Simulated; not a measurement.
# CH₃BrF₂Sn: one molecule under many settings, part 2 of 2

Gaussian basis; the settings change from run to run.

## Step 7: r2SCANh/def2-mTZVPP

Set apart from the defaults: multiplicity 3, D3(BJ) with three-body dispersion, relativity set to scalar, the search for lower states set to off.

Input file in.yaml:

```yaml
crystal:
  periodic: [false, false, false]
  atoms:
    - {symbol: C, position_ang: [-0.971803, -0.270317, 0.697213]}
    - {symbol: Sn, position_ang: [0.723249, 0.142615, -0.486635]}
    - {symbol: F, position_ang: [2.282753, 0.307577, 0.594066]}
    - {symbol: F, position_ang: [1.139731, -1.333340, -1.615901]}
    - {symbol: Br, position_ang: [0.661596, 2.117503, -1.921163]}
    - {symbol: H, position_ang: [-1.834165, -0.391980, 0.044231]}
    - {symbol: H, position_ang: [-0.779315, -1.189078, 1.249170]}
    - {symbol: H, position_ang: [-1.129946, 0.559922, 1.383218]}
basis:
  gaussian: {orbitals: def2-mTZVPP}
magnetization: {spin_polarized: true, initial_magnetization: 2}
hamiltonian: {xc: {name: r2SCANh}, dispersion: d3bjatm, pseudopotentials: {relativity: scalar}}
scf: {lower_state_search: off}
output: {forces: true}
```

Launch:

```
$ dft run in.yaml --threads 4 --pin off --events-out ev --progress --plain --max-ram 10444MiB
```

Standard output, shortened:

```text
Functional definition: r2SCANh
  name "r2SCANh"
  cite "Bursch, Neugebauer, Ehlert & Grimme, J. Chem. Phys. 156, 134105 (2022) doi:10.1063/5.0086040"
  cite "Furness, Kaplan, Ning, Perdew & Sun, J. Phys. Chem. Lett. 11, 8208 (2020) doi:10.1021/acs.jpclett.0c02405"
  cite "Furness, Kaplan, Ning, Perdew & Sun, J. Phys. Chem. Lett. 11, 9248 (2020) doi:10.1021/acs.jpclett.0c03077"
  parent r2scan
[...]
1490 factors; integrals over basis functions are off by at most 1.1e-3 eV
[...]
mean field -83074.50222837 eV, -3052.9316469724 hartree, gradient 7.4e-6 eV, S^2 2.007917; 0 other end points of the search recorded, 0 dependent functions left out
[...]
reference -83074.50224460 eV, -3052.9316475691 hartree; 43, 41 occupied and 111, 113 virtual orbitals, 1490 factors
Total energy: -83074.55574141 eV, -3052.9336135406 hartree
Relativity: scalar
Atom 0 at    -0.971803    -0.270317     0.697213 Å, force    -2.987552    -1.008212     2.296687 eV/Å
Atom 1 at     0.723249     0.142615    -0.486635 Å, force     1.188337    -0.668047    -0.118168 eV/Å
Atom 2 at     2.282753     0.307577     0.594066 Å, force     1.235791    -0.189207     1.326886 eV/Å
Atom 3 at     1.139731    -1.333340    -1.615901 Å, force     0.197877    -1.680317    -0.681048 eV/Å
Atom 4 at     0.661596     2.117503    -1.921163 Å, force    -0.236837     3.516068    -2.488007 eV/Å
Atom 5 at    -1.834165    -0.391980     0.044231 Å, force     0.132617     0.038139    -0.237440 eV/Å
Atom 6 at    -0.779315    -1.189078     1.249170 Å, force     0.254294    -0.163326    -0.019519 eV/Å
Atom 7 at    -1.129946     0.559922     1.383218 Å, force     0.215474     0.154902    -0.079390 eV/Å
Dipole moment:    -0.800590     0.238346     0.237146 e Å
Checks for a lower state left out: stability, starts, cluster_reference, orbital_swaps, neighbouring_geometries, increment
```

Run time: 9 s. Hardware: 4 threads of Arm Neoverse V2, shared host; peak memory 0.52 GiB.

Largest force 4.314 eV/Å, dipole 4.17 D, ⟨S²⟩ 2.008.

## Step 8: PBE-QIDH/def2-mTZVPP

in.yaml: that of step 7 with these lines changed.

```diff
@@ -13,5 +13,3 @@
   gaussian: {orbitals: def2-mTZVPP}
-magnetization: {spin_polarized: true, initial_magnetization: 2}
-hamiltonian: {xc: {name: r2SCANh}, dispersion: d3bjatm, pseudopotentials: {relativity: scalar}}
-scf: {lower_state_search: off}
+hamiltonian: {xc: {name: PBE-QIDH}}
 output: {forces: true}
```

Same command.

Standard output, shortened:

```text
Functional definition: PBE-QIDH
  name "PBE-QIDH"
  cite "Brémond, Sancho-García, Pérez-Jiménez & Adamo, J. Chem. Phys. 141, 031101 (2014) doi:10.1063/1.4890314"
  cite "Perdew, Burke & Ernzerhof, Phys. Rev. Lett. 77, 3865 (1996) doi:10.1103/PhysRevLett.77.3865"
[...]
1490 factors; integrals over basis functions are off by at most 1.1e-3 eV
[...]
mean field -82361.65344221 eV, -3026.7349372674 hartree, gradient 4.2e-6 eV, S^2 0.000000; 0 other end points of the search recorded, 0 dependent functions left out
16 core orbitals not correlated: weight in the atoms' cores, before any rotation towards them, 1.000 or more for the frozen orbitals, at most 0.000 for the correlated occupied ones
reference -82361.65345493 eV, -3026.7349377347 hartree; 26, 26 occupied and 112, 112 virtual orbitals, 1490 factors
second order -29.24554850 eV of doubles, -0.00000000 eV of singles
[...]
Total energy: -82371.40197109 eV, -3027.0931890960 hartree
Atom 0 at    -0.971803    -0.270317     0.697213 Å, force     0.021556     0.035275    -0.037363 eV/Å
Atom 1 at     0.723249     0.142615    -0.486635 Å, force    -0.160669     0.060877     0.038216 eV/Å
Atom 2 at     2.282753     0.307577     0.594066 Å, force     0.105216     0.025504     0.073406 eV/Å
Atom 3 at     1.139731    -1.333340    -1.615901 Å, force     0.021729    -0.094647    -0.087938 eV/Å
Atom 4 at     0.661596     2.117503    -1.921163 Å, force    -0.009693    -0.029339     0.026904 eV/Å
Atom 5 at    -1.834165    -0.391980     0.044231 Å, force     0.086298     0.007700     0.117228 eV/Å
Atom 6 at    -0.779315    -1.189078     1.249170 Å, force    -0.051924     0.120934    -0.058762 eV/Å
Atom 7 at    -1.129946     0.559922     1.383218 Å, force    -0.012513    -0.126304    -0.071692 eV/Å
Dipole moment:    -0.763268     0.053858     0.354753 e Å
```

Wall time 9 s (4 threads of Arm Neoverse V2, shared host); peak memory 0.58 GiB.

Largest force 0.176 eV/Å, dipole 4.05 D.

## Step 9: wB97X/def2-SVP

Set apart from the defaults: finite nuclei, the search for lower states set to off.

in.yaml: that of step 8 with these lines changed.

```diff
@@ -12,4 +12,5 @@
 basis:
-  gaussian: {orbitals: def2-mTZVPP}
-hamiltonian: {xc: {name: PBE-QIDH}}
+  gaussian: {orbitals: def2-SVP, nuclear_model: gaussian}
+hamiltonian: {xc: {name: wB97X}}
+scf: {lower_state_search: off}
 output: {forces: true}
```

Same command.

Standard output, shortened:

```text
Functional definition: wB97X
  name "wB97X"
  cite "Chai & Head-Gordon, J. Chem. Phys. 128, 084106 (2008) doi:10.1063/1.2834918"
  cite "Becke, J. Chem. Phys. 107, 8554 (1997) doi:10.1063/1.475007"
[...]
  # The coefficients of nought are those of the uniform gas.
[...]
      + exact_x_lr(omega)
[...]
      + integral(e_c_pw_opposite_spin*poly(b97_u_opposite, 1, cos1, cos2, cos3, cos4))
[...]
1200 factors; integrals over basis functions are off by at most 1.1e-3 eV
266 factors; integrals over basis functions are off by at most 7.3e-6 eV
[...]
mean field -82386.80453134 eV, -3027.6592227451 hartree, gradient 2.8e-6 eV, S^2 0.000000; 0 other end points of the search recorded, 0 dependent functions left out
[...]
reference -82386.80449907 eV, -3027.6592215591 hartree; 42, 42 occupied and 73, 73 virtual orbitals, 1200 factors
Total energy: -82386.80449907 eV, -3027.6592215591 hartree
Atom 0 at    -0.971803    -0.270317     0.697213 Å, force     0.263554     0.100946    -0.210621 eV/Å
Atom 1 at     0.723249     0.142615    -0.486635 Å, force    -0.500330     0.218357     0.096512 eV/Å
Atom 2 at     2.282753     0.307577     0.594066 Å, force     0.474480     0.047917     0.315205 eV/Å
Atom 3 at     1.139731    -1.333340    -1.615901 Å, force     0.135264    -0.439068    -0.340039 eV/Å
Atom 4 at     0.661596     2.117503    -1.921163 Å, force    -0.025577     0.156082    -0.102766 eV/Å
Atom 5 at    -1.834165    -0.391980     0.044231 Å, force    -0.284587    -0.042855    -0.155994 eV/Å
Atom 6 at    -0.779315    -1.189078     1.249170 Å, force     0.023514    -0.266154     0.176385 eV/Å
Atom 7 at    -1.129946     0.559922     1.383218 Å, force    -0.086317     0.224774     0.221318 eV/Å
Dipole moment:    -0.756493     0.041667     0.360395 e Å
Checks for a lower state left out: stability, starts, cluster_reference, orbital_swaps, neighbouring_geometries, increment
```

It took 3.1 s on 4 threads of Arm Neoverse V2, shared host.

Largest force 0.572 eV/Å, dipole 4.03 D.

## Step 10: PBE/def2-SVPD

This run has multiplicity 3, atoms shaken by 0.15 Å, density fitting with def2-universal-jkfit, a point charge of -1.00 e beside it, D4 dispersion.

Input file in.yaml:

```yaml
crystal:
  periodic: [false, false, false]
  atoms:
    - {symbol: C, position_ang: [-0.938045, -0.205403, 0.680489]}
    - {symbol: Sn, position_ang: [0.926719, 0.223704, -0.472982]}
    - {symbol: F, position_ang: [2.312724, 0.329172, 0.505000]}
    - {symbol: F, position_ang: [1.276183, -1.199654, -1.638815]}
    - {symbol: Br, position_ang: [0.690923, 1.980975, -1.671527]}
    - {symbol: H, position_ang: [-1.909142, -0.421337, -0.018126]}
    - {symbol: H, position_ang: [-0.716884, -1.097196, 1.270820]}
    - {symbol: H, position_ang: [-1.158811, 0.787273, 1.611690]}
basis:
  gaussian: {orbitals: def2-SVPD, fitting: {mean_field: def2-universal-jkfit}, point_charges: [{charge: -1.00, position_ang: [5.673, -0.325, 0.561]}]}
magnetization: {spin_polarized: true, initial_magnetization: 2}
hamiltonian: {xc: {name: PBE}, dispersion: d4}
output: {forces: true}
```

Launched as before.

Standard output, shortened:

```text
Functional definition: PBE
  name "PBE"
  cite "Perdew, Burke & Ernzerhof, Phys. Rev. Lett. 77, 3865 (1996) doi:10.1103/PhysRevLett.77.3865"
  parent pbe
[...]
767 factors; integrals over basis functions are off by at most 3.8e-1 eV
[...]
mean field -82361.33550072 eV, -3026.7232531331 hartree, gradient 6.1e-5 eV, S^2 2.002580; 4 other end points of the search recorded, 0 dependent functions left out
[...]
reference -82361.33556408 eV, -3026.7232554616 hartree; 43, 41 occupied and 120, 122 virtual orbitals, 767 factors
Total energy: -82361.54124217 eV, -3026.7308139919 hartree
Atom 0 at    -0.938045    -0.205403     0.680489 Å, force    -5.650918     2.002217     2.838175 eV/Å
Atom 1 at     0.926719     0.223704    -0.472982 Å, force    -6.057347    -5.981006    -0.286187 eV/Å
Atom 2 at     2.312724     0.329172     0.505000 Å, force     9.127996     0.810747     6.881060 eV/Å
Atom 3 at     1.276183    -1.199654    -1.638815 Å, force     0.616634    -3.128656    -2.528935 eV/Å
Atom 4 at     0.690923     1.980975    -1.671527 Å, force    -1.345746     8.443194    -5.529010 eV/Å
Atom 5 at    -1.909142    -0.421337    -0.018126 Å, force     1.993823     0.614426     1.008143 eV/Å
Atom 6 at    -0.716884    -1.097196     1.270820 Å, force     0.738160    -0.646774     0.034407 eV/Å
Atom 7 at    -1.158811     0.787273     1.611690 Å, force     0.582873    -2.140473    -2.405247 eV/Å
Dipole moment:    -0.040077     0.176553     0.278186 e Å
```

It took 8 s on 4 threads of Arm Neoverse V2, shared host.

Largest force 11.460 eV/Å, dipole 1.59 D, ⟨S²⟩ 2.003.

## Step 11: All runs side by side

| level | charge | multiplicity | geometry | functions | energy (eV) | time |
| --- | --- | --- | --- | --- | --- | --- |
| SVWN5/STO-3G | 0 | 1 | relaxed | 63 | -237731.080 | 1.6 s |
| revPBE/def2-SVP | 0 | 1 | relaxed | 115 | -83056.017 | 6.5 s |
| r2SCAN/def2-mTZVP | 0 | 1 | relaxed | 138 | -82402.210 | 1.6 s |
| PBE-QIDH/def2-SVP | -1 | 2 | shaken | 115 | -82350.962 | 12 s |
| B2PLYP/def2-mTZVPP | 0 | 1 | relaxed | 154 | -82380.899 | 17 s |
| r2SCANh/def2-mTZVPP | 0 | 3 | relaxed | 154 | -83074.556 | 9 s |
| PBE-QIDH/def2-mTZVPP | 0 | 1 | relaxed | 154 | -82371.402 | 9 s |
| wB97X/def2-SVP | 0 | 1 | relaxed | 115 | -82386.804 | 3.1 s |
| PBE/def2-SVPD | 0 | 3 | shaken, point charge | 163 | -82361.541 | 8 s |

## Step 12: Summary of results

What follows sums up all 2 parts.

| quantity | value |
| --- | --- |
| runs | 9 |
| quickest | SVWN5/STO-3G, 1.6 s |
| slowest | B2PLYP/def2-mTZVPP, 17 s |
| spread of total energies, same state and geometry | 155359.7 eV |
| dipole, same state and geometry | 2.21 to 4.13 D |

**Reading.** B2PLYP/def2-mTZVPP took 10 times as long as SVWN5/STO-3G. The jobs differ in tasks and options as well as level. The totals spread over 155360 eV; they can't be compared across methods or bases. Some of these runs are scalar-relativistic and others not, which shifts the totals of all-electron atoms past neon by eV; core potentials, where a basis has them, take the core out of the total altogether. At the PBE0-D4/def2-TZVP geometry and in the same state, runs without warnings or point charges leave forces up to 1.75 eV/Å (SVWN5/STO-3G). At that geometry and state the dipole changes by 87 % between the lowest and highest value.
